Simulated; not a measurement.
# MnO+ (singlet): PBE, r2SCAN, B97M-V, PBE0, B3LYP, wB97M-V, B2PLYP, RPA-PBE over vertical gaps between states, def2-SVP

How well do these functionals follow the top wave-function level for MnO+ (singlet) over vertical gaps between states?

The runs use an electronic-structure code, Gaussian basis; def2-SVP, all electrons in the functionals, frozen cores in the correlation of double hybrids and RPA.

The runs, in order: PBE, r2SCAN, B97M-V, PBE0, B3LYP, wB97M-V, B2PLYP, RPA-PBE, at charge 1, singlet; charge 1, triplet.

15 further runs of the same task are left out: 7 for a known fault of the program, 4 that didn't finish, 4 set aside as unsound or not needed.

## (1) What is computed

The geometry is a PBE0/def2-TZVP stationary point (not a proven minimum).

2 atoms, charge 1, spin multiplicity 1.

Atoms are counted from 1 here; the program's logs count them from 0.

Bond lengths: Mn1–O2 1.478 Å.

No dispersion term is added; B97M-V, wB97M-V hold VV10 nonlocal correlation. B3LYP takes the VWN-RPA correlation.

The geometry shown and the zero of energy belong to the point charge 1, singlet. The yardstick, UCCSD(T), and other wave-function levels (R restricted, U unrestricted, valence and pair active spaces) come from earlier runs.

## (2) PBE, charge 1, singlet

File in.yaml:

```yaml
crystal:
  periodic: [false, false, false]
  atoms:
    - {symbol: Mn, position_ang: [0.000000, 0.000000, 0.000000]}
    - {symbol: O, position_ang: [0.000000, 0.000000, 1.477800]}
basis:
  gaussian: {orbitals: def2-SVP}
total_charge: 1
magnetization: {spin_polarized: true, initial_magnetization: 0}
hamiltonian: {xc: {name: PBE}}
output: {orbitals: {seedname: orbitals}}
```

On the command line:

```
$ dft run in.yaml --threads 1 --pin off --events-out ev --progress --plain --max-ram 2393MiB
```

Output:

```text
Functional definition: PBE
  name "PBE"
  cite "Perdew, Burke & Ernzerhof, Phys. Rev. Lett. 77, 3865 (1996) doi:10.1103/PhysRevLett.77.3865"
  parent pbe
  parameter kappa = 0.804
  parameter beta = 0.06672455060314922
  exchange = pbe_x(kappa = kappa, mu = beta*pi^2/3)
  correlation = pbe_c(beta = beta)
570 factors; their error is unknown
mean field evaluation 1: about -33329.2919 eV, gradient 5.7e1 eV
mean field evaluation 2: about -33234.6704 eV, gradient 1.4e2 eV
mean field evaluation 4: about -33340.8003 eV, gradient 1.0e1 eV
mean field evaluation 8: about -33340.8003 eV, gradient 1.0e1 eV
mean field evaluation 16: about -33341.4324 eV, gradient 6.6e-1 eV
mean field evaluation 32: about -33342.4450 eV, gradient 3.0e-2 eV
mean field evaluation 64: about -33342.3702 eV, gradient 1.1e0 eV
mean field evaluation 96: about -33340.6093 eV, gradient 2.0e1 eV
mean field evaluation 128: about -33342.0280 eV, gradient 3.8e0 eV
mean field evaluation 160: about -33341.2205 eV, gradient 1.5e-3 eV
mean field evaluation 192: about -33339.8710 eV, gradient 2.8e-1 eV
mean field evaluation 224: about -33341.6973 eV, gradient 1.2e1 eV
mean field evaluation 256: about -33342.3415 eV, gradient 1.1e0 eV
mean field evaluation 288: about -33338.6463 eV, gradient 2.0e1 eV
mean field evaluation 320: about -33339.0647 eV, gradient 8.5e0 eV
mean field evaluation 352: about -33342.0876 eV, gradient 1.4e0 eV
mean field -33342.44504025 eV, -1225.3122549081 hartree, gradient 4.3e-6 eV, S^2 1.579304; 20 other end points of the search recorded, 0 dependent functions left out
reference -33342.44508527 eV, -1225.3122565626 hartree; 16, 16 occupied and 29, 29 virtual orbitals, 570 factors
Total energy: -33342.44508527 eV, -1225.3122565626 hartree
```

Wall time 28 s (1 thread of Arm Neoverse V1, shared host).

From the report: ⟨S²⟩ of the determinant 1.579 (pure singlet: 0.00). The determinant is far from a pure spin state, so its energy mixes those of several spin states (harmless only where they are near-degenerate, as at dissociation).

## (3) PBE, charge 1, triplet

Edit in.yaml of step 2 so:

```diff
@@ -8,3 +8,3 @@
 total_charge: 1
-magnetization: {spin_polarized: true, initial_magnetization: 0}
+magnetization: {spin_polarized: true, initial_magnetization: 2}
 hamiltonian: {xc: {name: PBE}}
```

Launched as before.

Output (excerpt; [...] marks lines left out):

```text
Functional definition: PBE
  name "PBE"
  cite "Perdew, Burke & Ernzerhof, Phys. Rev. Lett. 77, 3865 (1996) doi:10.1103/PhysRevLett.77.3865"
  parent pbe
[...]
570 factors; their error is unknown
[...]
mean field -33342.63280537 eV, -1225.3191551491 hartree, gradient 4.0e-6 eV, S^2 2.537984; 36 other end points of the search recorded, 0 dependent functions left out
reference -33342.63285078 eV, -1225.3191568181 hartree; 17, 15 occupied and 28, 30 virtual orbitals, 570 factors
Total energy: -33342.63285078 eV, -1225.3191568181 hartree
```

Wall time 61 s (1 thread of Arm Neoverse V1, shared host).

From the report: ⟨S²⟩ of the determinant 2.538 (pure triplet: 2.00). The determinant is far from a pure spin state, so its energy mixes those of several spin states (harmless only where they are near-degenerate, as at dissociation).

From charge 1, singlet: -18.1 kJ/mol.

## (4) r2SCAN, charge 1, singlet

File in.yaml:

```yaml
crystal:
  periodic: [false, false, false]
  atoms:
    - {symbol: Mn, position_ang: [0.000000, 0.000000, 0.000000]}
    - {symbol: O, position_ang: [0.000000, 0.000000, 1.477800]}
basis:
  gaussian: {orbitals: def2-SVP}
total_charge: 1
magnetization: {spin_polarized: true, initial_magnetization: 0}
hamiltonian: {xc: {name: r2SCAN}}
```

Launched as before.

Output (excerpt; [...] marks lines left out):

```text
Functional definition: r2SCAN
  name "r2SCAN"
  cite "Furness, Kaplan, Ning, Perdew & Sun, J. Phys. Chem. Lett. 11, 8208 (2020) doi:10.1021/acs.jpclett.0c02405"
  cite "Furness, Kaplan, Ning, Perdew & Sun, J. Phys. Chem. Lett. 11, 9248 (2020) doi:10.1021/acs.jpclett.0c03077"
  parent r2scan
[...]
570 factors; their error is unknown
[...]
mean field -33349.08944674 eV, -1225.5564323431 hartree, gradient 2.2e-5 eV, S^2 1.698176; 39 other end points of the search recorded, 0 dependent functions left out
reference -33349.08946129 eV, -1225.5564328777 hartree; 16, 16 occupied and 29, 29 virtual orbitals, 570 factors
Total energy: -33349.08946129 eV, -1225.5564328777 hartree
```

Wall time 85 s (1 thread of Arm Neoverse V1, shared host).

From the report: ⟨S²⟩ of the determinant 1.698 (pure singlet: 0.00). The determinant is far from a pure spin state, so its energy mixes those of several spin states (harmless only where they are near-degenerate, as at dissociation).

## (5) r2SCAN, charge 1, triplet

Edit in.yaml of step 4 so:

```diff
@@ -8,3 +8,3 @@
 total_charge: 1
-magnetization: {spin_polarized: true, initial_magnetization: 0}
+magnetization: {spin_polarized: true, initial_magnetization: 2}
 hamiltonian: {xc: {name: r2SCAN}}
```

The command is unchanged.

Output (excerpt; [...] marks lines left out):

```text
Functional definition: r2SCAN
  name "r2SCAN"
  cite "Furness, Kaplan, Ning, Perdew & Sun, J. Phys. Chem. Lett. 11, 8208 (2020) doi:10.1021/acs.jpclett.0c02405"
  cite "Furness, Kaplan, Ning, Perdew & Sun, J. Phys. Chem. Lett. 11, 9248 (2020) doi:10.1021/acs.jpclett.0c03077"
  parent r2scan
[...]
570 factors; their error is unknown
[...]
mean field -33349.21813561 eV, -1225.5611615719 hartree, gradient 6.2e-6 eV, S^2 2.625426; 24 other end points of the search recorded, 0 dependent functions left out
reference -33349.21815377 eV, -1225.5611622392 hartree; 17, 15 occupied and 28, 30 virtual orbitals, 570 factors
Total energy: -33349.21815377 eV, -1225.5611622392 hartree
```

Wall time 54 s (1 thread of Arm Neoverse V1, shared host).

From the report: ⟨S²⟩ of the determinant 2.625 (pure triplet: 2.00). The determinant is far from a pure spin state, so its energy mixes those of several spin states (harmless only where they are near-degenerate, as at dissociation).

From charge 1, singlet: -12.4 kJ/mol.

## (6) B97M-V, charge 1, singlet

Edit in.yaml of step 5 so:

```diff
@@ -8,3 +8,3 @@
 total_charge: 1
-magnetization: {spin_polarized: true, initial_magnetization: 2}
-hamiltonian: {xc: {name: r2SCAN}}
+magnetization: {spin_polarized: true, initial_magnetization: 0}
+hamiltonian: {xc: {name: B97M-V}}
```

The command is unchanged.

Output (excerpt; [...] marks lines left out):

```text
Functional definition: B97M-V
  name "B97M-V"
  cite "Mardirossian & Head-Gordon, J. Chem. Phys. 142, 074111 (2015) doi:10.1063/1.4907719"
  cite "Becke, J. Chem. Phys. 107, 8554 (1997) doi:10.1063/1.475007"
  cite "Vydrov & Van Voorhis, J. Chem. Phys. 133, 244103 (2010) doi:10.1063/1.3521275"
  # Of w^i u^j: cxij and so on, Table III.
[...]
  gx(w, u) = cx00 + cx01*u + cx02*u^2 + (cx10 + cx11*u)*w
  gss(w, u) = css00 + css02*u^2 + css10*w + (css32*w^3 + css42*w^4)*u^2
  gos(w, u) = cos00 + cos01*u + cos03*u^3 + cos10*w + cos32*w^3*u^2
[...]
      + integral(e_c_pw_mod_opposite_spin*gos(b97_w_opposite, b97_u_opposite)) + vv10(b, c)
570 factors; their error is unknown
[...]
mean field -33342.31698433 eV, -1225.3075489398 hartree, gradient 2.2e-5 eV, S^2 1.712374; 33 other end points of the search recorded, 0 dependent functions left out
reference -33342.31704366 eV, -1225.3075511203 hartree; 16, 16 occupied and 29, 29 virtual orbitals, 570 factors
Total energy: -33342.31704366 eV, -1225.3075511203 hartree
```

Run time: 2.3 min. Hardware: 1 thread of Arm Neoverse V1, shared host.

From the report: ⟨S²⟩ of the determinant 1.712 (pure singlet: 0.00). The determinant is far from a pure spin state, so its energy mixes those of several spin states (harmless only where they are near-degenerate, as at dissociation).

## (7) B97M-V, charge 1, triplet

Edit in.yaml of step 6 so:

```diff
@@ -8,3 +8,3 @@
 total_charge: 1
-magnetization: {spin_polarized: true, initial_magnetization: 0}
+magnetization: {spin_polarized: true, initial_magnetization: 2}
 hamiltonian: {xc: {name: B97M-V}}
```

Same command.

Output (excerpt; [...] marks lines left out):

```text
Functional definition: B97M-V
  name "B97M-V"
  cite "Mardirossian & Head-Gordon, J. Chem. Phys. 142, 074111 (2015) doi:10.1063/1.4907719"
  cite "Becke, J. Chem. Phys. 107, 8554 (1997) doi:10.1063/1.475007"
  cite "Vydrov & Van Voorhis, J. Chem. Phys. 133, 244103 (2010) doi:10.1063/1.3521275"
  # Of w^i u^j: cxij and so on, Table III.
[...]
  gx(w, u) = cx00 + cx01*u + cx02*u^2 + (cx10 + cx11*u)*w
  gss(w, u) = css00 + css02*u^2 + css10*w + (css32*w^3 + css42*w^4)*u^2
  gos(w, u) = cos00 + cos01*u + cos03*u^3 + cos10*w + cos32*w^3*u^2
[...]
      + integral(e_c_pw_mod_opposite_spin*gos(b97_w_opposite, b97_u_opposite)) + vv10(b, c)
570 factors; their error is unknown
[...]
mean field -33342.52350121 eV, -1225.3151382954 hartree, gradient 9.2e-6 eV, S^2 2.502013; 24 other end points of the search recorded, 0 dependent functions left out
reference -33342.52356715 eV, -1225.3151407184 hartree; 17, 15 occupied and 28, 30 virtual orbitals, 570 factors
Total energy: -33342.52356715 eV, -1225.3151407184 hartree
```

It took 1.7 min on 1 thread of Arm Neoverse V1, shared host.

From the report: ⟨S²⟩ of the determinant 2.502 (pure triplet: 2.00). The determinant is far from a pure spin state, so its energy mixes those of several spin states (harmless only where they are near-degenerate, as at dissociation).

From charge 1, singlet: -19.9 kJ/mol.

## (8) PBE0, charge 1, singlet

Edit in.yaml of step 7 so:

```diff
@@ -8,3 +8,4 @@
 total_charge: 1
-magnetization: {spin_polarized: true, initial_magnetization: 2}
-hamiltonian: {xc: {name: B97M-V}}
+magnetization: {spin_polarized: true, initial_magnetization: 0}
+hamiltonian: {xc: {name: PBE0}}
+output: {orbitals: {seedname: orbitals}}
```

The command is unchanged.

Output (excerpt; [...] marks lines left out):

```text
Functional definition: PBE0
  name "PBE0"
  cite "Adamo & Barone, J. Chem. Phys. 110, 6158 (1999) doi:10.1063/1.478522"
  cite "Perdew, Burke & Ernzerhof, Phys. Rev. Lett. 77, 3865 (1996) doi:10.1103/PhysRevLett.77.3865"
  parent pbe
[...]
484 factors; integrals over basis functions are off by at most 6.2e-4 eV
[...]
mean field -33341.89631893 eV, -1225.2920897715 hartree, gradient 3.0e-6 eV, S^2 1.664969; 21 other end points of the search recorded, 0 dependent functions left out
reference -33341.89635265 eV, -1225.2920910107 hartree; 16, 16 occupied and 29, 29 virtual orbitals, 484 factors
Total energy: -33341.89635265 eV, -1225.2920910107 hartree
```

Wall time 29 s (1 thread of Arm Neoverse V1, shared host).

From the report: ⟨S²⟩ of the determinant 1.665 (pure singlet: 0.00). The determinant is far from a pure spin state, so its energy mixes those of several spin states (harmless only where they are near-degenerate, as at dissociation).

## (9) PBE0, charge 1, triplet

Edit in.yaml of step 8 so:

```diff
@@ -8,3 +8,3 @@
 total_charge: 1
-magnetization: {spin_polarized: true, initial_magnetization: 0}
+magnetization: {spin_polarized: true, initial_magnetization: 2}
 hamiltonian: {xc: {name: PBE0}}
```

Same command.

Output (excerpt; [...] marks lines left out):

```text
Functional definition: PBE0
  name "PBE0"
  cite "Adamo & Barone, J. Chem. Phys. 110, 6158 (1999) doi:10.1063/1.478522"
  cite "Perdew, Burke & Ernzerhof, Phys. Rev. Lett. 77, 3865 (1996) doi:10.1103/PhysRevLett.77.3865"
  parent pbe
[...]
484 factors; integrals over basis functions are off by at most 6.2e-4 eV
[...]
mean field -33342.22282955 eV, -1225.3040888157 hartree, gradient 4.0e-6 eV, S^2 2.642210; 23 other end points of the search recorded, 0 dependent functions left out
reference -33342.22286346 eV, -1225.3040900618 hartree; 17, 15 occupied and 28, 30 virtual orbitals, 484 factors
Total energy: -33342.22286346 eV, -1225.3040900618 hartree
```

Wall time 38 s (1 thread of Arm Neoverse V1, shared host).

From the report: ⟨S²⟩ of the determinant 2.642 (pure triplet: 2.00). The determinant is far from a pure spin state, so its energy mixes those of several spin states (harmless only where they are near-degenerate, as at dissociation).

From charge 1, singlet: -31.5 kJ/mol.

## (10) B3LYP, charge 1, singlet

File in.yaml:

```yaml
crystal:
  periodic: [false, false, false]
  atoms:
    - {symbol: Mn, position_ang: [0.000000, 0.000000, 0.000000]}
    - {symbol: O, position_ang: [0.000000, 0.000000, 1.477800]}
basis:
  gaussian: {orbitals: def2-SVP}
total_charge: 1
magnetization: {spin_polarized: true, initial_magnetization: 0}
hamiltonian: {xc: {name: B3LYP}}
```

The command is unchanged.

Output (excerpt; [...] marks lines left out):

```text
Functional definition: B3LYP
  name "B3LYP"
  cite "Stephens, Devlin, Chabalowski & Frisch, J. Phys. Chem. 98, 11623 (1994) doi:10.1021/j100096a001"
  cite "Becke, Phys. Rev. A 38, 3098 (1988) doi:10.1103/PhysRevA.38.3098"
  cite "Lee, Yang & Parr, Phys. Rev. B 37, 785 (1988) doi:10.1103/PhysRevB.37.785"
  cite "Vosko, Wilk & Nusair, Can. J. Phys. 58, 1200 (1980) doi:10.1139/p80-159"
[...]
484 factors; integrals over basis functions are off by at most 6.2e-4 eV
[...]
mean field -33350.80869414 eV, -1225.6196135195 hartree, gradient 3.5e-6 eV, S^2 1.633904; 18 other end points of the search recorded, 0 dependent functions left out
reference -33350.80888462 eV, -1225.6196205196 hartree; 16, 16 occupied and 29, 29 virtual orbitals, 484 factors
Total energy: -33350.80888462 eV, -1225.6196205196 hartree
```

Wall time 35 s (1 thread of Arm Neoverse V1, shared host).

From the report: ⟨S²⟩ of the determinant 1.634 (pure singlet: 0.00). The determinant is far from a pure spin state, so its energy mixes those of several spin states (harmless only where they are near-degenerate, as at dissociation).

## (11) B3LYP, charge 1, triplet

Edit in.yaml of step 10 so:

```diff
@@ -8,3 +8,3 @@
 total_charge: 1
-magnetization: {spin_polarized: true, initial_magnetization: 0}
+magnetization: {spin_polarized: true, initial_magnetization: 2}
 hamiltonian: {xc: {name: B3LYP}}
```

Launched as before.

Output (excerpt; [...] marks lines left out):

```text
Functional definition: B3LYP
  name "B3LYP"
  cite "Stephens, Devlin, Chabalowski & Frisch, J. Phys. Chem. 98, 11623 (1994) doi:10.1021/j100096a001"
  cite "Becke, Phys. Rev. A 38, 3098 (1988) doi:10.1103/PhysRevA.38.3098"
  cite "Lee, Yang & Parr, Phys. Rev. B 37, 785 (1988) doi:10.1103/PhysRevB.37.785"
  cite "Vosko, Wilk & Nusair, Can. J. Phys. 58, 1200 (1980) doi:10.1139/p80-159"
[...]
484 factors; integrals over basis functions are off by at most 6.2e-4 eV
[...]
mean field -33351.08880594 eV, -1225.6299074382 hartree, gradient 5.3e-6 eV, S^2 2.567619; 22 other end points of the search recorded, 0 dependent functions left out
reference -33351.08899812 eV, -1225.6299145007 hartree; 17, 15 occupied and 28, 30 virtual orbitals, 484 factors
Total energy: -33351.08899812 eV, -1225.6299145007 hartree
```

It took 40 s on 1 thread of Arm Neoverse V1, shared host.

From the report: ⟨S²⟩ of the determinant 2.568 (pure triplet: 2.00). The determinant is far from a pure spin state, so its energy mixes those of several spin states (harmless only where they are near-degenerate, as at dissociation).

From charge 1, singlet: -27.0 kJ/mol.

## (12) wB97M-V, charge 1, singlet

Edit in.yaml of step 11 so:

```diff
@@ -8,3 +8,4 @@
 total_charge: 1
-magnetization: {spin_polarized: true, initial_magnetization: 2}
-hamiltonian: {xc: {name: B3LYP}}
+magnetization: {spin_polarized: true, initial_magnetization: 0}
+hamiltonian: {xc: {name: wB97M-V}}
+output: {orbitals: {seedname: orbitals}}
```

Same command.

Output (excerpt; [...] marks lines left out):

```text
Functional definition: wB97M-V
  name "wB97M-V"
  cite "Mardirossian & Head-Gordon, J. Chem. Phys. 144, 214110 (2016) doi:10.1063/1.4952647"
  cite "Becke, J. Chem. Phys. 107, 8554 (1997) doi:10.1063/1.475007"
  cite "Vydrov & Van Voorhis, J. Chem. Phys. 133, 244103 (2010) doi:10.1063/1.3521275"
  # Of w^i u^j: cxij and so on, Table III.
[...]
  gx(w, u) = 1 - cx + cx01*u + cx10*w
  gss(w, u) = css00 + css04*u^4 + css10*w + css20*w^2 + css43*w^4*u^3
  gos(w, u) = cos00 + cos10*w + (cos20 + cos21*u)*w^2 + (cos60 + cos61*u)*w^6
[...]
      + integral(e_c_pw_mod_opposite_spin*gos(b97_w_opposite, b97_u_opposite)) + vv10(b, c)
484 factors; integrals over basis functions are off by at most 6.2e-4 eV
70 factors; integrals over basis functions are off by at most 1.2e-4 eV
[...]
mean field -33347.34525942 eV, -1225.4923346413 hartree, gradient 5.3e-6 eV, S^2 1.598058; 24 other end points of the search recorded, 0 dependent functions left out
reference -33347.34531666 eV, -1225.4923367446 hartree; 16, 16 occupied and 29, 29 virtual orbitals, 484 factors
Total energy: -33347.34531666 eV, -1225.4923367446 hartree
```

It took 1.9 min on 1 thread of Arm Neoverse V1, shared host.

From the report: ⟨S²⟩ of the determinant 1.598 (pure singlet: 0.00). The determinant is far from a pure spin state, so its energy mixes those of several spin states (harmless only where they are near-degenerate, as at dissociation).

## (13) wB97M-V, charge 1, triplet

Edit in.yaml of step 12 so:

```diff
@@ -8,3 +8,3 @@
 total_charge: 1
-magnetization: {spin_polarized: true, initial_magnetization: 0}
+magnetization: {spin_polarized: true, initial_magnetization: 2}
 hamiltonian: {xc: {name: wB97M-V}}
```

Same command.

Output (excerpt; [...] marks lines left out):

```text
Functional definition: wB97M-V
  name "wB97M-V"
  cite "Mardirossian & Head-Gordon, J. Chem. Phys. 144, 214110 (2016) doi:10.1063/1.4952647"
  cite "Becke, J. Chem. Phys. 107, 8554 (1997) doi:10.1063/1.475007"
  cite "Vydrov & Van Voorhis, J. Chem. Phys. 133, 244103 (2010) doi:10.1063/1.3521275"
  # Of w^i u^j: cxij and so on, Table III.
[...]
  gx(w, u) = 1 - cx + cx01*u + cx10*w
  gss(w, u) = css00 + css04*u^4 + css10*w + css20*w^2 + css43*w^4*u^3
  gos(w, u) = cos00 + cos10*w + (cos20 + cos21*u)*w^2 + (cos60 + cos61*u)*w^6
[...]
      + integral(e_c_pw_mod_opposite_spin*gos(b97_w_opposite, b97_u_opposite)) + vv10(b, c)
484 factors; integrals over basis functions are off by at most 6.2e-4 eV
70 factors; integrals over basis functions are off by at most 1.2e-4 eV
[...]
mean field -33347.75401954 eV, -1225.5073562986 hartree, gradient 3.9e-6 eV, S^2 2.447608; 11 other end points of the search recorded, 0 dependent functions left out
reference -33347.75407657 eV, -1225.5073583945 hartree; 17, 15 occupied and 28, 30 virtual orbitals, 484 factors
Total energy: -33347.75407657 eV, -1225.5073583945 hartree
```

It took 86 s on 1 thread of Arm Neoverse V1, shared host.

From the report: ⟨S²⟩ of the determinant 2.448 (pure triplet: 2.00).

From charge 1, singlet: -39.4 kJ/mol.

## (14) B2PLYP, charge 1, singlet

File in.yaml:

```yaml
crystal:
  periodic: [false, false, false]
  atoms:
    - {symbol: Mn, position_ang: [0.000000, 0.000000, 0.000000]}
    - {symbol: O, position_ang: [0.000000, 0.000000, 1.477800]}
basis:
  gaussian: {orbitals: def2-SVP}
total_charge: 1
magnetization: {spin_polarized: true, initial_magnetization: 0}
hamiltonian: {xc: {name: B2PLYP}}
correlation: {electrons: outside_noble_gas}
```

Launched as before.

Output (excerpt; [...] marks lines left out):

```text
Functional definition: B2PLYP
  name "B2PLYP"
  cite "Grimme, J. Chem. Phys. 124, 034108 (2006) doi:10.1063/1.2148954"
  cite "Becke, Phys. Rev. A 38, 3098 (1988) doi:10.1103/PhysRevA.38.3098"
  cite "Lee, Yang & Parr, Phys. Rev. B 37, 785 (1988) doi:10.1103/PhysRevB.37.785"
[...]
484 factors; integrals over basis functions are off by at most 6.2e-4 eV
[...]
mean field -33336.76178840 eV, -1225.1033992551 hartree, gradient 5.5e-6 eV, S^2 1.937535; 22 other end points of the search recorded, 0 dependent functions left out
10 core orbitals not correlated: weight in the atoms' cores, before any rotation towards them, 0.995 or more for the frozen orbitals, at most 0.004 for the correlated occupied ones
reference -33336.76190271 eV, -1225.1034034559 hartree; 6, 6 occupied and 29, 29 virtual orbitals, 484 factors
second order -14.60507851 eV of doubles, -0.00000000 eV of singles
Total energy: -33340.70527391 eV, -1225.2483196746 hartree
```

It took 41 s on 1 thread of Arm Neoverse V1, shared host.

From the report: ⟨S²⟩ of the determinant 1.938 (pure singlet: 0.00). The determinant is far from a pure spin state, so its energy mixes those of several spin states (harmless only where they are near-degenerate, as at dissociation).

[end of part 1 of 2]
